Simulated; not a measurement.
# Ge2Pt3: properties at the relaxed cell

The task, for Ge2Pt3: compute bands, density of states and charges, compare with the cell as listed and fit an equation of state.

Computed with an electronic-structure code (DFT PBEsol, scalar-relativistic, plane waves, PAW, unless a step's input says otherwise).

1 further run of the same task is left out (set aside as unsound or not needed).

### 1 The system as given

It takes space group Cmcm (No. 63, orthorhombic). Conventional cell: a = 3.478 Å, b = 12.121 Å, c = 7.584 Å, α = 90.00°, β = 90.00°, γ = 90.00°. Around Ge (site symmetry 2/m) lie 8 Pt at 2.60 to 2.65 Å. Ge (site symmetry m2m) has 7 Pt at 2.54 to 2.55 Å in its first shell of neighbours. Around Pt (site symmetry m2m) lie 5 Ge at 2.54 to 2.61 Å and 4 Pt at 2.77 to 2.80 Å. Around Pt (site symmetry m) lie 5 Ge at 2.55 to 2.65 Å and 5 Pt at 2.77 to 2.92 Å.

Coordinates:

```xyz
10
Lattice="3.4779 0.0000 -0.0009 0.0000 7.5836 0.0000 -1.7309 0.0000 6.0610" Properties=species:S:1:pos:R:3 pbc="T T T"
Ge    1.7389    0.0000   -0.0004
Ge    1.7389    3.7918   -0.0004
Ge    1.7425    1.8959    3.1065
Ge    0.0045    5.6877    2.9536
Pt    1.7442    1.8959    5.6505
Pt    0.0028    5.6877    0.4097
Pt    0.0033    0.4426    1.9449
Pt    1.7437    7.1410    4.1152
Pt    1.7437    4.2344    4.1152
Pt    0.0033    3.3492    1.9449
```

It goes back to an entry of the Materials Project, which need not be the stable form.

It is the result of an earlier relaxation at this level (volume 15.98 Å³/atom; gap on the mesh: none (metal)).

### 2 Electronic structure at the relaxed geometry

input.yaml reads:

```yaml
crystal:
  lattice:
    - [3.4778665603, 0.0, -0.0008601915]
    - [0.0, 7.5836286643, 0.0]
    - [-1.7308920027, 0.0, 6.0609789261]
  atoms:
    - { symbol: Ge, position: [0.5, 0.0, 0.0] }
    - { symbol: Ge, position: [0.5, 0.5, 0.0] }
    - { symbol: Ge, position: [0.7561534435, 0.25, 0.5126492561] }
    - { symbol: Ge, position: [0.2438465565, 0.75, 0.4873507439] }
    - { symbol: Pt, position: [0.9655664, 0.25, 0.9324040951] }
    - { symbol: Pt, position: [0.0344336, 0.75, 0.0675959049] }
    - { symbol: Pt, position: [0.1606670272, 0.0583610303, 0.3209079089] }
    - { symbol: Pt, position: [0.8393329728, 0.9416389697, 0.6790920911] }
    - { symbol: Pt, position: [0.8393329728, 0.5583610303, 0.6790920911] }
    - { symbol: Pt, position: [0.1606670272, 0.4416389697, 0.3209079089] }
basis:
  ecutwfc: 420
kpoints:
  mp_grid: { grid: [10, 6, 6] }
  band_path:
    path:
      - [0.0, 0.0, 0.0]
      - [0.0, 0.5, 0.0]
      - [0.0, 0.5, 0.5]
      - [0.0, 0.0, 0.5]
      - [0.0, 0.0, 0.0]
      - [-0.5, 0.0, 0.5]
      - [-0.5, 0.5, 0.5]
      - [0.0, 0.5, 0.0]
      - [-0.5, 0.5, 0.0]
      - [-0.5, 0.0, 0.0]
      - [0.0, 0.0, 0.0]
    npoints: 14
hamiltonian:
  xc: pbesol
scf:
  occupations: { method: gaussian, width: 0.1 }
  n_extra_bands: 25
output:
  forces: true
  stress: true
  eigenvalues: true
  populations: true
  dos: { projected: true, de: 0.02, nscf_kmesh: { grid: [15, 9, 9] } }
  bader: true
  write_density: true
  write_potential: true
  elf: true
  volumetric_format: npy
```

Command:

```console
$ dft run input.yaml --threads 2 --pin off --max-ram 5120MiB --backend cpu --events-out ev --progress --plain --runs-dir out
```

Log:

```text
Warning: RAYON_NUM_THREADS=2 ignored (pool sized by the plan → 2); use --threads N
scf.n_extra_bands = 25 over 82 filled bands (N_el = 164.0): the run solves 107 bands
Engine: dft, x86_64-unknown-linux-gnu
Pseudopotentials: kind: paw
Pseudopotential: Ge, paw, valence charge 14, recommended cutoff 420 eV (normal), Ge.paw
Pseudopotential: Pt, paw, valence charge 18, recommended cutoff 420 eV (normal), Pt.paw
Functional definition: PBEsol
  exchange = pbesol_x
  correlation = pbesol_c
Crystal: 10 atoms, lattice volume = 159.846 Å³
Basis set: ecut = 420 eV, 3149 PW (Γ), exchange–correlation on 48×108×90 points (8 copies of the dense FFT grid, shifted against one another)
Bands: 107, of which v1, the nominal top of the filled ones, is band 82 counted from 1 (81 counted from 0)
Symmetry: 4 space group operations
Space group: P21/m (ITA 11), of the structure as read, at distance tolerance 5.4e-5 Å
k-points: 128 of 360
Non-local potential: Ge, projectors of the file, l = 0: 2, l = 1: 2, l = 2: 3, l = 3: 1
Non-local potential: Pt, projectors of the file, l = 0: 3, l = 1: 2, l = 2: 2, l = 3: 1
PAW form: soft (Blöchl's): semilocal exchange-correlation on the pseudo side does not see the compensation charge
PAW frozen core: Ge, regenerated for the run's functional, and the local potential with it (the file was generated under x = pbe(κ = 0.804, μ = 0.2195149727645171), c = pbe(β = 0.06672455060314922))
PAW frozen core: Pt, regenerated for the run's functional, and the local potential with it (the file was generated under x = pbe(κ = 0.804, μ = 0.2195149727645171), c = pbe(β = 0.06672455060314922))
PAW one-centre angular grid: Ge, 590 points (default); XC on 64 Gauss nodes
PAW one-centre angular grid: Pt, 590 points (default); XC on 64 Gauss nodes
Initial density: superposition of atomic densities (neutral atoms: chi_scale 0, normalization atom), corrected by the library's trained network
Initial wavefunctions: pseudopotential atomic-orbital guess
Functional: x = pbesol(κ = 0.804, μ = 0.12345679012345678), c = pbesol(β = 0.046)
SCF iter   1: F=—  HF=-91321.422359 eV  |F-HF|=—  |Δ(HF+E_count)|=         —  Δρ=6.80e-3  dr2=6.09e-2  ethr=1.77e-3  ⟨swp⟩=5.0  Hψ=47210  notcnv=0  defer=534
preconditioner: auto → Kerker (q_TF=auto, 2.740 Å⁻¹)  [metal: Δε(μ)=0.004 eV  Ē_g=17.918 eV  σ=0.100 eV  W_gap=0.02  n_scr=62 (ndim 8)  ℏωp=31.6 eV  f_vac=0.003  D(μ)=4.05/eV (n_scr^D=28)]
SCF iter   2: F=—  HF=-91321.413785 eV  |F-HF|=—  |Δ(HF+E_count)|=   8.57e-3  Δρ=3.59e-3  dr2=1.84e-2  ethr=3.71e-5  ⟨swp⟩=2.3  Hψ=20399  notcnv=0  defer=893
SCF iter   3: F=—  HF=-91321.410539 eV  |F-HF|=—  |Δ(HF+E_count)|=   3.25e-3  Δρ=8.41e-4  dr2=1.51e-3  ethr=1.12e-5  ⟨swp⟩=2.0  Hψ=15725  notcnv=0  defer=893
SCF iter   4: F=—  HF=-91321.410140 eV  |F-HF|=—  |Δ(HF+E_count)|=   4.00e-4  Δρ=3.55e-4  dr2=4.62e-4  ethr=9.19e-7  ⟨swp⟩=2.0  Hψ=14833  notcnv=0  defer=893
SCF iter   5: F=—  HF=-91321.410059 eV  |F-HF|=—  |Δ(HF+E_count)|=   8.06e-5  Δρ=1.01e-4  dr2=4.35e-5  ethr=2.82e-7  ⟨swp⟩=2.2  Hψ=16541  notcnv=0  defer=893
SCF iter   6: F=—  HF=-91321.410062 eV  |F-HF|=—  |Δ(HF+E_count)|=   2.81e-6  Δρ=2.67e-5  dr2=1.84e-6  ethr=2.65e-8  ⟨swp⟩=2.0  Hψ=15792  notcnv=0  defer=893
SCF iter   7: F=—  HF=-91321.410062 eV  |F-HF|=—  |Δ(HF+E_count)|=   3.27e-8  Δρ=8.96e-6  dr2=1.30e-7  ethr=1.12e-9  ⟨swp⟩=2.0  Hψ=18921  notcnv=0  defer=893
SCF iter   8: F=-91321.410062 eV  HF=-91321.410062 eV  |F-HF|=3.93e-8  |Δ(HF+E_count)|=   5.64e-8  Δρ=4.20e-6  dr2=2.86e-8  ethr=6.10e-11  ⟨swp⟩=13.1  Hψ=95589  notcnv=0
SCF 1 converged in 8 iterations: F = -91321.410062 eV  dr2 = 2.86e-8
NSCF: frozen V_eff on 141 k-points
NSCF: frozen V_eff on 340 k-points
SCF converged after 8 iterations
Free energy (F): -91321.410062 eV
Harris-Foulkes:  -91321.410062 eV  (|F-HF|=3.93e-8)
Internal energy: -91321.389763 eV  (E = F + TS)
E sigma→0 (E₀):  -91321.399913 eV
Entropy (-TS):   -0.020299 eV (-2.030 meV/atom)
Fermi energy:    18.511639 eV
--- Per-component energies (eV) ---
  E_band       = -1392.147369
  E_kinetic    = 4287.907130
  E_local      = -18301.829650  (includes V_loc(G=0)·N_el)
  E_nonlocal   = 2902.585564
  E_hartree    = 7405.353193
  E_xc         = -1867.423417
  E_vxc        = -2081.000480  (∫ρ·V_xc dr)
  E_paw        = -63821.583499  (= ΣΔE_a)
  E_vpaw       = -3010.519968  (= ΣTr[D̂ρ^β])
  E_aug_tail   = 0.002288  (compensation charges beyond the density's cutoff)
  E_ewald      = -21931.795004
  E_core_change = 5.393632  (= ΣΔE_core)
  E_smearing   = -0.020299  (= −TS)
  E_closure    = -0.000000  (closes the sum)
  Σ components = -91321.410062   (vs F -91321.410062, Δ=0.00e0)
--- Forces (eV/Å), atoms counted from 1 ---
  atom   1  Ge     0.00000000    -0.00000000     0.00000000
  atom   2  Ge     0.00000000    -0.00000000     0.00000000
  atom   3  Ge    -0.00000752     0.00000000    -0.00026093
  atom   4  Ge     0.00000752    -0.00000000     0.00026093
  atom   5  Pt     0.00387567    -0.00000000    -0.00194493
  atom   6  Pt    -0.00387567     0.00000000     0.00194493
  atom   7  Pt    -0.00085017     0.00037913    -0.00061056
  atom   8  Pt     0.00085017    -0.00037913     0.00061056
  atom   9  Pt     0.00085017     0.00037913     0.00061056
  atom  10  Pt    -0.00085017    -0.00037913    -0.00061056
  max |Σ_I F_I| component: 2.17e-19 eV/Å
--- Stress (GPa, compression-positive) ---
       -0.008781      -0.000000      -0.010354
       -0.000000       0.015111      -0.000000
       -0.010354      -0.000000      -0.004865
  P = ⅓ Tr σ = 0.0005 GPa (0.005 kbar)
--- Band table (eV; the first three rows and the last of 128) ---
  k-point 0: bands = ["-80.2338", "-80.2302", "-80.2278", "-80.2250", "-80.1534", "-80.1528", "-34.5780", "-34.5767", "-34.5680", "-34.5541", "-34.4923", "-34.4572", "-34.4475", "-34.4329", "-34.4134", "-34.4065", "-34.3856", "-34.3737", "-34.3637", "-34.3516", "-34.3066", "-34.2862", "-34.2858", "-34.2832", "-6.4654", "-6.4612", "-6.4593", "-6.4583", "-6.4561", "-6.4554", "-6.4542", "-6.4452", "-6.4379", "-6.4352", "-6.4019", "-6.3991", "-6.3872", "-6.3853", "-6.3754", "-6.3745", "-6.3660", "-6.3607", "-6.3594", "-6.3590", "5.8659", "8.0931", "8.1678", "8.3694", "11.1551", "11.8896", "12.4303", "12.4420", "13.0079", "13.0405", "13.2409", "13.3817", "13.5108", "13.5355", "13.6287", "13.6389", "13.8385", "13.9385", "14.3355", "14.4162", "14.6811", "14.7667", "14.7923", "14.8979", "15.1225", "15.1408", "15.3183", "15.5737", "15.7000", "15.7881", "16.2191", "16.3086", "16.5546", "16.6557", "16.8334", "17.3078", "17.8967", "18.2404", "19.4515", "20.1366", "20.9538", "21.2273", "21.3954", "22.1937", "22.6190", "22.6677", "23.8634", "24.4705", "25.0931", "25.5968", "26.2030", "26.4279", "26.8296", "27.0892", "27.2304", "27.7164", "27.9048", "28.1180", "28.2392", "28.6087", "29.0109", "29.0800", "29.2840"]
  k-point 1: bands = ["-80.2336", "-80.2302", "-80.2280", "-80.2250", "-80.1534", "-80.1527", "-34.5817", "-34.5757", "-34.5626", "-34.5518", "-34.4981", "-34.4637", "-34.4419", "-34.4297", "-34.4139", "-34.4065", "-34.3913", "-34.3729", "-34.3636", "-34.3459", "-34.3078", "-34.2863", "-34.2860", "-34.2834", "-6.4654", "-6.4612", "-6.4592", "-6.4583", "-6.4561", "-6.4555", "-6.4541", "-6.4452", "-6.4379", "-6.4351", "-6.4017", "-6.3992", "-6.3872", "-6.3853", "-6.3753", "-6.3745", "-6.3658", "-6.3609", "-6.3593", "-6.3590", "5.9842", "8.0214", "8.1614", "8.2853", "11.2575", "11.6134", "11.6552", "12.7916", "13.0345", "13.1913", "13.2817", "13.3885", "13.5503", "13.5764", "13.6270", "13.7922", "13.9166", "14.1289", "14.3606", "14.5439", "14.5998", "14.6971", "14.8441", "14.9449", "15.0001", "15.0942", "15.3441", "15.7500", "15.8589", "15.9546", "16.2207", "16.2551", "16.4266", "16.6086", "16.8294", "17.0248", "17.8346", "18.6416", "19.8404", "20.1171", "20.1560", "21.2550", "21.7404", "22.1809", "22.5250", "23.3434", "23.8616", "24.1532", "24.2530", "25.1939", "26.2151", "26.5766", "26.6628", "27.0293", "27.2626", "27.3268", "27.4465", "28.0604", "28.3019", "28.7632", "29.1531", "30.0560", "30.3908"]
  k-point 2: bands = ["-80.2332", "-80.2302", "-80.2284", "-80.2250", "-80.1534", "-80.1527", "-34.5851", "-34.5728", "-34.5561", "-34.5484", "-34.5069", "-34.4707", "-34.4333", "-34.4332", "-34.4149", "-34.4065", "-34.3950", "-34.3714", "-34.3636", "-34.3381", "-34.3102", "-34.2867", "-34.2861", "-34.2839", "-6.4655", "-6.4613", "-6.4591", "-6.4583", "-6.4561", "-6.4556", "-6.4541", "-6.4451", "-6.4380", "-6.4349", "-6.4014", "-6.3993", "-6.3874", "-6.3854", "-6.3752", "-6.3746", "-6.3654", "-6.3613", "-6.3591", "-6.3589", "6.3262", "7.4902", "8.2780", "8.3222", "10.9070", "11.1705", "11.6531", "12.9449", "12.9821", "13.1086", "13.1723", "13.3581", "13.5863", "13.6465", "13.8303", "13.9470", "14.1955", "14.3062", "14.3919", "14.5000", "14.5793", "14.7516", "14.8345", "14.9504", "15.0719", "15.1164", "15.4653", "15.8369", "16.0737", "16.0998", "16.1665", "16.3711", "16.4445", "16.6193", "16.7916", "16.7962", "17.8867", "19.1694", "19.2204", "20.3029", "20.3433", "21.2086", "21.9648", "22.2566", "22.8340", "23.0142", "23.3783", "23.7367", "23.8325", "24.6192", "25.5496", "26.2628", "26.5937", "26.9963", "27.2293", "27.8043", "28.0778", "28.2819", "28.3969", "28.8401", "29.7660", "30.0748", "30.2481"]
  k-point 127: bands = ["-80.2304", "-80.2304", "-80.2275", "-80.2275", "-80.1528", "-80.1528", "-34.5974", "-34.5974", "-34.5153", "-34.5153", "-34.4897", "-34.4897", "-34.4598", "-34.4598", "-34.4192", "-34.4192", "-34.3908", "-34.3908", "-34.3577", "-34.3577", "-34.3017", "-34.3017", "-34.2929", "-34.2929", "-6.4666", "-6.4666", "-6.4651", "-6.4651", "-6.4539", "-6.4539", "-6.4364", "-6.4364", "-6.4236", "-6.4236", "-6.3925", "-6.3925", "-6.3805", "-6.3805", "-6.3784", "-6.3784", "-6.3619", "-6.3619", "-6.3547", "-6.3547", "8.6743", "8.6743", "8.9070", "8.9070", "10.9106", "10.9106", "11.8350", "11.8350", "12.4586", "12.4586", "12.9750", "12.9750", "13.3633", "13.3633", "13.6253", "13.6253", "14.1234", "14.1234", "14.6362", "14.6362", "15.1460", "15.1460", "15.5155", "15.5155", "15.7348", "15.7348", "16.2804", "16.2804", "16.3838", "16.3838", "16.4423", "16.4423", "16.7171", "16.7171", "16.8533", "16.8533", "17.2958", "17.2958", "18.7998", "18.7998", "19.7197", "19.7197", "20.7338", "20.7338", "21.3565", "21.3565", "22.0467", "22.0467", "23.8985", "23.8985", "24.9167", "24.9167", "26.3474", "26.3474", "27.0506", "27.0506", "28.4357", "28.4357", "28.9005", "28.9005", "29.8909", "29.8909", "30.2819"]
--- Löwdin populations: 10 sites ---
  site symbol       q [e]
     0     Ge     14.2599
     1     Ge     14.2599
     2     Ge     14.2745
     3     Ge     14.2745
     4     Pt     17.7054
     5     Pt     17.7054
     6     Pt     17.6791
     7     Pt     17.6791
     8     Pt     17.6791
     9     Pt     17.6791
  spilling = 0.004904 (of n_electrons = 164.000000)
--- Bader charges: 10 sites ---
  site symbol  charge [e]  shift [e]
     0     Ge      0.7068     0.0026
     1     Ge      0.7068     0.0026
     2     Ge      0.7300     0.0029
     3     Ge      0.7300     0.0029
     4     Pt     -0.4919     0.0019
     5     Pt     -0.4919     0.0019
     6     Pt     -0.4724     0.0018
     7     Pt     -0.4724     0.0018
     8     Pt     -0.4724     0.0018
     9     Pt     -0.4725     0.0018
  estimated error of the sums over rays = 6.1e-4 e
```

Run time: 5.8 min. Hardware: 2 threads of Intel Xeon Platinum 8259CL at 2.50GHz (Skylake/Cascade Lake), shared host; peak memory 3.1 GiB.

Per atom:

| atom | Löwdin electrons | Bader charge (e) | Bader volume (Å³) |
| --- | --- | --- | --- |
| Ge1 | 14.26 | +0.71 | 12.6 |
| Ge2 | 14.26 | +0.71 | 12.6 |
| Ge3 | 14.27 | +0.73 | 12.5 |
| Ge4 | 14.27 | +0.73 | 12.5 |
| Pt5 | 17.71 | -0.49 | 18.6 |
| Pt6 | 17.71 | -0.49 | 18.6 |
| Pt7 | 17.68 | -0.47 | 18.1 |
| Pt8 | 17.68 | -0.47 | 18.1 |
| Pt9 | 17.68 | -0.47 | 18.1 |
| Pt10 | 17.68 | -0.47 | 18.1 |

The Löwdin counts miss 0.80 of the 164 electrons, which the atomic orbitals do not span, so they are no charges.

bands.tsv at the labelled points (eV, zero at the Fermi level; the bands nearest the Fermi level):

```tsv
point	band 79	band 80	band 81	band 82	band 83	band 84	band 85	band 86
Γ	-1.68	-1.20	-0.61	-0.27	0.94	1.62	2.44	2.72
Z	-1.62	-1.62	-0.53	-0.53	1.32	1.32	2.70	2.70
D	-1.68	-1.68	0.30	0.30	1.00	1.00	2.24	2.24
B	-1.68	-1.40	-0.58	0.17	0.95	1.80	2.13	3.02
Γ	-1.68	-1.20	-0.61	-0.27	0.94	1.62	2.44	2.72
A	-1.59	-1.42	-1.30	-1.26	-1.15	-0.10	0.38	1.28
E	-1.66	-1.66	-1.22	-1.22	0.29	0.29	1.21	1.21
Z	-1.62	-1.62	-0.53	-0.53	1.32	1.32	2.70	2.70
C2	-1.66	-1.66	-1.22	-1.22	0.28	0.28	1.20	1.20
Y2	-1.60	-1.41	-1.29	-1.27	-1.14	-0.10	0.37	1.29
Γ	-1.68	-1.20	-0.61	-0.27	0.94	1.62	2.44	2.72
```

Counts of states by energy window (eV from the Fermi level), total and by projection:

| from | to | total | Ge 4p | Pt 6s | Pt 5d |
| --- | --- | --- | --- | --- | --- |
| -8 | -7 | 1.84 | 0.69 | 0.37 | 0.65 |
| -7 | -6 | 5.94 | 1.87 | 0.79 | 3.02 |
| -6 | -5 | 10.67 | 2.14 | 0.39 | 7.96 |
| -5 | -4 | 12.85 | 1.51 | 0.28 | 10.78 |
| -4 | -3 | 11.61 | 1.20 | 0.25 | 9.80 |
| -3 | -2 | 13.55 | 1.01 | 0.28 | 11.87 |
| -2 | -1 | 7.57 | 0.91 | 0.28 | 5.97 |
| -1 | 0 | 3.87 | 0.86 | 0.21 | 2.39 |
| 0 | 1 | 3.28 | 1.19 | 0.21 | 1.37 |
| 1 | 2 | 4.18 | 1.66 | 0.35 | 1.48 |
| 2 | 3 | 3.70 | 1.64 | 0.47 | 0.93 |
| 3 | 4 | 3.84 | 1.80 | 0.70 | 0.74 |
| 4 | 5 | 3.41 | 1.51 | 0.80 | 0.47 |
| 5 | 6 | 3.75 | 1.28 | 1.14 | 0.31 |

A further 96 or so states lie below the table's range.

Axes a, b and c in the maps are those of this run's conventional cell (a, b, c = 3.478, 12.121, 7.584 Å).

Density in a lattice plane of the grid's cell (edges 12.12 and 7.58 Å, at 0.000 of the third edge), which holds Ge and Pt.

Ten even steps from '0' (0.05 e/Å³) to '9' (56.69 e/Å³):
```
000000000000000000001100
000000000000000000000000
120001700000000000000000
000000000000000000000000
000000000000000000001100
000010000001910000001000
000110000000000000000000
000000000000000000000000
100000000000000000710002
000000000000000000000000
000110000000000000000000
000010000001910000001000
```
Columns run along the first of these edges and rows up along the second, over one cell in 24 and 12 even steps from the bottom left corner. Atoms in the plane (fractional): Ge at (0.50, 0.00), Ge at (0.50, 0.50), Ge at (0.24, 0.75), Ge at (0.76, 0.25), Pt at (0.03, 0.75), Pt at (0.97, 0.25), Pt at (0.84, 0.94), Pt at (0.16, 0.06), Pt at (0.16, 0.44), Pt at (0.84, 0.56).

ELF in the same plane.

Values, 8 rows by 12 columns:
```
0.31 0.28 0.39 0.38 0.23 0.24 0.35 0.27 0.05 0.32 0.65 0.30
0.68 0.59 0.42 0.02 0.28 0.04 0.16 0.12 0.03 0.26 0.26 0.28
0.31 0.28 0.39 0.38 0.23 0.24 0.35 0.27 0.05 0.32 0.65 0.30
0.12 0.32 0.66 0.25 0.13 0.36 0.30 0.36 0.13 0.25 0.66 0.32
0.31 0.30 0.65 0.32 0.05 0.27 0.35 0.24 0.23 0.38 0.39 0.28
0.68 0.28 0.26 0.26 0.03 0.12 0.16 0.04 0.28 0.02 0.42 0.59
0.31 0.30 0.65 0.32 0.05 0.27 0.35 0.24 0.23 0.38 0.39 0.28
0.12 0.32 0.66 0.25 0.13 0.36 0.30 0.36 0.13 0.25 0.66 0.32
```
Columns run along the first of these edges and rows up along the second, over one cell in 12 and 8 even steps from the bottom left corner. Atoms in the plane (fractional): Ge at (0.50, 0.00), Ge at (0.50, 0.50), Ge at (0.24, 0.75), Ge at (0.76, 0.25), Pt at (0.03, 0.75), Pt at (0.97, 0.25), Pt at (0.84, 0.94), Pt at (0.16, 0.06), Pt at (0.16, 0.44), Pt at (0.84, 0.56).

Both are smooth fields of the valence electrons: close to the nuclei they are not physical.

Maxima of ELF outside the ion cores: 0.45 on the Ge–Pt line, 1.2 Å from Ge.

[end of part 1 of 2]
